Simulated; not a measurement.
**[MoO3(OH)]- (MoHO4−): inputs that go wrong**

Aim: try 3 inputs for [MoO3(OH)]- (MoHO4−) as typed, read how each ends, and find what has to change.

Program: an electronic-structure code, Gaussian basis. Level of theory: the settings change from run to run. These are calculated values, not measurements.

## 1. The geometry

The geometry comes from an earlier relaxation with PBE0-D4/def2-SVPD; it is a stationary point. Mo takes a core potential in def2 sets; no spin-orbit term is included.

6 atoms, charge -1, spin multiplicity 1.

Atoms are counted from 1 here; the program's logs count them from 0.

Bond lengths: Mo1–O2 1.720 Å, Mo1–O3 1.722 Å, Mo1–O4 1.722 Å, Mo1–O5 1.944 Å, O5–H6 0.960 Å. Angles: O2–Mo1–O3 110.8°, O2–Mo1–O4 110.8°, O2–Mo1–O5 107.7°, O3–Mo1–O4 109.3°, O3–Mo1–O5 109.1°, O4–Mo1–O5 109.0°, Mo1–O5–H6 116.2°.

## 2. Attempt 1

The input, in.yaml:

```yaml
crystal:
  periodic: [false, false, false]
  atoms:
    - {symbol: Mo, position_ang: [0.186378, 0.320805, 0.283080]}
    - {symbol: O, position_ang: [0.146573, 0.287830, 2.002324]}
    - {symbol: O, position_ang: [1.809813, 0.312056, -0.290776]}
    - {symbol: O, position_ang: [-0.623119, 1.715042, -0.321882]}
    - {symbol: O, position_ang: [-0.725470, -1.271045, -0.359783]}
    - {symbol: H, position_ang: [-0.794175, -1.364677, -1.312952]}
basis:
  gaussian: {orbitals: def2-TZVP, fitting: {mean_field: cc-pVTZ-jkfit}}
total_charge: -1
hamiltonian: {xc: {name: B97M-V}}
scf: {omitted_lower_state_checks: [starts]}
output: {forces: true}
```

Command:

```sh
$ dft run in.yaml --threads 4 --pin off --events-out ev --progress --plain --max-ram 3916MiB
```

What it wrote:

```text
Functional definition: B97M-V
  name "B97M-V"
  cite "Mardirossian & Head-Gordon, J. Chem. Phys. 142, 074111 (2015) doi:10.1063/1.4907719"
  cite "Becke, J. Chem. Phys. 107, 8554 (1997) doi:10.1063/1.475007"
  cite "Vydrov & Van Voorhis, J. Chem. Phys. 133, 244103 (2010) doi:10.1063/1.3521275"
  # Of w^i u^j: cxij and so on, Table III.
  parameter cx00 = 1.000
  parameter cx01 = 1.308
  parameter cx02 = 1.901
  parameter cx10 = 0.416
  parameter cx11 = 3.070
  parameter css00 = 1.000
  parameter css02 = -1.855
  parameter css10 = -5.668
  parameter css32 = -20.497
  parameter css42 = -20.364
  parameter cos00 = 1.000
  parameter cos01 = 1.573
  parameter cos03 = -6.298
  parameter cos10 = 2.535
  parameter cos32 = -6.427
  parameter b = 6.0
  parameter c = 0.01
  gx(w, u) = cx00 + cx01*u + cx02*u^2 + (cx10 + cx11*u)*w
  gss(w, u) = css00 + css02*u^2 + css10*w + (css32*w^3 + css42*w^4)*u^2
  gos(w, u) = cos00 + cos01*u + cos03*u^3 + cos10*w + cos32*w^3*u^2
  exchange = spin_sum(e_x_unif_s*gx(b97_w, b97_u_x))
  correlation = spin_sum(e_c_pw_mod_same_spin*gss(b97_w, b97_u_same))
      + integral(e_c_pw_mod_opposite_spin*gos(b97_w_opposite, b97_u_opposite)) + vv10(b, c)
these checks for a lower state are left out or cut short: starts
Error: <dir> the basis set cc-pVTZ-JKFIT has no functions for Mo
```

Wall time 0.1 s (4 threads of Arm Neoverse V2, shared host).

Diagnosis: Refused before any calculation. The fitting set named has no entry for an element of this molecule. Cure: leave the fitting key out, or name a set that covers all elements and suits the basis.

## 3. Attempt 2

The input, in.yaml:

```yaml
crystal:
  periodic: [false, false, false]
  atoms:
    - {symbol: Mo, position_ang: [0.430534, 0.741059, 0.653914]}
    - {symbol: O, position_ang: [0.338584, 0.664887, 4.625367]}
    - {symbol: O, position_ang: [4.180668, 0.720848, -0.671693]}
    - {symbol: O, position_ang: [-1.439404, 3.961747, -0.743548]}
    - {symbol: O, position_ang: [-1.675836, -2.936113, -0.831099]}
    - {symbol: H, position_ang: [-1.834545, -3.152405, -3.032919]}
basis:
  gaussian: {orbitals: x2c-TZVPPall, final_grid: {core_spheres: 20, valence_spheres: 16, degree: 47}}
total_charge: -1
hamiltonian: {xc: {name: RPBE}, dispersion: d4}
scf: {omitted_lower_state_checks: [starts]}
output: {forces: true}
```

The command is unchanged.

What it wrote:

```text
Functional definition: RPBE
  name "RPBE"
  cite "Hammer, Hansen & Nørskov, Phys. Rev. B 59, 7413 (1999) doi:10.1103/PhysRevB.59.7413"
  cite "Perdew, Burke & Ernzerhof, Phys. Rev. Lett. 77, 3865 (1996) doi:10.1103/PhysRevLett.77.3865"
  parameter kappa = 0.804
  parameter beta = 0.06672455060314922
  exchange = rpbe_x(kappa = kappa, mu = beta*pi^2/3)
  correlation = pbe_c(beta = beta)
these checks for a lower state are left out or cut short: starts
1194 factors; their error is unknown
mean field evaluation 1: about -118183.7385 eV, gradient 1.6e2 eV
mean field evaluation 2: about -113605.5321 eV, gradient 1.2e3 eV
mean field evaluation 4: about -115125.4878 eV, gradient 9.3e2 eV
mean field evaluation 8: about -118348.4422 eV, gradient 1.5e1 eV
mean field evaluation 16: about -118350.9588 eV, gradient 4.2e-2 eV
mean field evaluation 32: about -118350.9588 eV, gradient 2.7e-6 eV
mean field -118350.95878923 eV, -4349.3175143432 hartree, gradient 2.7e-6 eV, S^2 0.000000; 0 other end points of the search recorded, 0 dependent functions left out
the calculation of the forces begins
reference -118350.95885809 eV, -4349.3175168735 hartree; 38, 38 occupied and 179, 179 virtual orbitals, 1194 factors
Total energy: -118351.08443255 eV, -4349.3221316499 hartree
Relativity: scalar
Atom 0 at     0.430534     0.741059     0.653914 Å, force     0.231442     0.405923     0.140682 eV/Å
Atom 1 at     0.338584     0.664887     4.625367 Å, force     0.021383     0.017787    -0.911067 eV/Å
Atom 2 at     4.180668     0.720848    -0.671693 Å, force    -0.848764     0.008498     0.302849 eV/Å
Atom 3 at    -1.439404     3.961747    -0.743548 Å, force     0.426670    -0.726843     0.319129 eV/Å
Atom 4 at    -1.675836    -2.936113    -0.831099 Å, force    -0.025674     0.019446    -2.226687 eV/Å
Atom 5 at    -1.834545    -3.152405    -3.032919 Å, force     0.194943     0.275190     2.375095 eV/Å
Dipole moment:    -0.011099    -0.018834    -0.057467 e Å
Checks for a lower state left out: starts
```

It took 13 s on 4 threads of Arm Neoverse V2, shared host.

What is wrong: The run converged, but a converged run isn't a right one. The geometry is stretched to more than twice its size. The shortest distance is 2.22 Å (O5–H6), against 0.96 Å in the relaxed molecule. Its energy is no property of the relaxed molecule. Fix: use the relaxed coordinates.

## 4. Attempt 3

The input, in.yaml:

```yaml
crystal:
  periodic: [false, false, false]
  atoms:
    - {symbol: Mo, position_ang: [0.166536, 0.453710, 0.214766]}
    - {symbol: O, position_ang: [0.145097, 0.392247, 2.018122]}
    - {symbol: O, position_ang: [1.855557, 0.417148, -0.280851]}
    - {symbol: O, position_ang: [-0.651900, 1.774986, -0.209706]}
    - {symbol: O, position_ang: [-0.776090, -1.214137, -0.336641]}
    - {symbol: H, position_ang: [-0.772750, -1.261139, -1.184539]}
basis:
  gaussian: {orbitals: def2-TZVP, final_grid: {core_spheres: 1, valence_spheres: 1, degree: 5}}
total_charge: -1
hamiltonian: {xc: {name: PBE}}
```

Same command.

What it wrote:

```text
Functional definition: PBE
  name "PBE"
  cite "Perdew, Burke & Ernzerhof, Phys. Rev. Lett. 77, 3865 (1996) doi:10.1103/PhysRevLett.77.3865"
  parent pbe
  parameter kappa = 0.804
  parameter beta = 0.06672455060314922
  exchange = pbe_x(kappa = kappa, mu = beta*pi^2/3)
  correlation = pbe_c(beta = beta)
956 factors; their error is unknown
mean field evaluation 1: about -10044.5166 eV, gradient 1.1e2 eV
mean field evaluation 2: about -9705.6043 eV, gradient 3.9e2 eV
mean field evaluation 4: about -10054.5243 eV, gradient 7.0e1 eV
mean field evaluation 8: about -10063.1548 eV, gradient 3.6e0 eV
mean field evaluation 16: about -10057.9238 eV, gradient 1.6e0 eV
mean field -10057.92794894 eV, -369.6220346153 hartree, gradient 3.5e-5 eV, S^2 0.000000; 0 other end points of the search recorded, 0 dependent functions left out
reference -10057.92817103 eV, -369.6220427767 hartree; 24, 24 occupied and 146, 146 virtual orbitals, 956 factors
Total energy: -10057.92817103 eV, -369.6220427767 hartree
```

Wall time 1.1 s (4 threads of Arm Neoverse V2, shared host).

Diagnosis: The run converged, but a converged run isn't a right one. The integration grid is far too coarse. Its coordinates are also moved off the relaxed structure (shortest distance 0.85 Å, against 0.96 Å), and have to be restored too. Its energy carries the error of the grid. To mend it, drop final_grid and take the default grid.

## 5. How the tries ended

```csv
attempt,level,ended,cause,time
1,B97M-V/def2-TZVP,refused,the fitting set named has no entry for an element of this molecule,0.1 s
2,RPBE/x2c-TZVPPall,converged,the geometry is stretched to more than twice its size,13 s
3,PBE/def2-TZVP,converged,the integration grid is far too coarse,1.1 s
```

**Reading.** 1 refused, 2 converged. A refusal costs next to no computing time. The dangerous case is the input that converges on a wrong geometry, charge, spin, basis or grid: often only a look at the input shows it.
